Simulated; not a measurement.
# HfWC2: the effect of target pressure

The system is HfWC2.

```xyz
4
Lattice="1.5881 0.9169 5.2131 -1.5881 0.9169 5.2131 0.0000 -1.8338 5.2131" Properties=species:S:1:pos:R:3 pbc="T T T"
W     0.0000    0.0000    7.8196
Hf    0.0000    0.0000    0.0000
C     0.0000    0.0000   11.7958
C     0.0000    0.0000    3.8434
```

The cell comes from a database or a generator and needn't be the stable form of this composition.

Alike in all runs:

```yaml
Program: an electronic-structure code
Task: relaxation of cell and atoms
Functional: PBEsol
Potentials_or_basis: built-in PAW
Cutoff: "420 eV (not typed: the program's choice for these potentials)"
k_mesh: 10 × 10 × 10
Occupations: fermi-dirac, width 0.05 eV
Spin: no spin polarisation
```

Each run relaxes the cell or the atoms first.

One run gave: relaxed volume 10.75 Å³/atom. Which target pressure did it use?
A. 30 GPa
B. 10 GPa
C. 0 GPa
D. 2 GPa
E. 5 GPa

B.

| target pressure | relaxed volume (Å³/atom) |
| --- | --- |
| 0 GPa | 11.07 |
| 2 GPa | 11.00 |
| 5 GPa | 10.90 |
| 10 GPa | 10.75 |
| 20 GPa | 10.47 |
| 30 GPa | 10.22 |

Caveats: the plane-wave basis is chosen anew once the cell has moved, so the energies of steps on either side of that aren't comparable; the PAW data sets come from PBE, with cores solved anew for the run's functional, which leaves a small shift of forces and pressure.

Cost: 6 timed runs behind this (PBEsol cell relaxation; inputs of 4 atoms) took 39 to 54 s of wall time each (median 47 s), on 2 threads of Arm Neoverse V1. Launch command: `dft run input.yaml --threads 2 --pin off --max-ram 5632MiB --backend cpu --events-out ev --progress --plain --runs-dir out`. The hosts were shared, so the times are rough. The program was a development build.
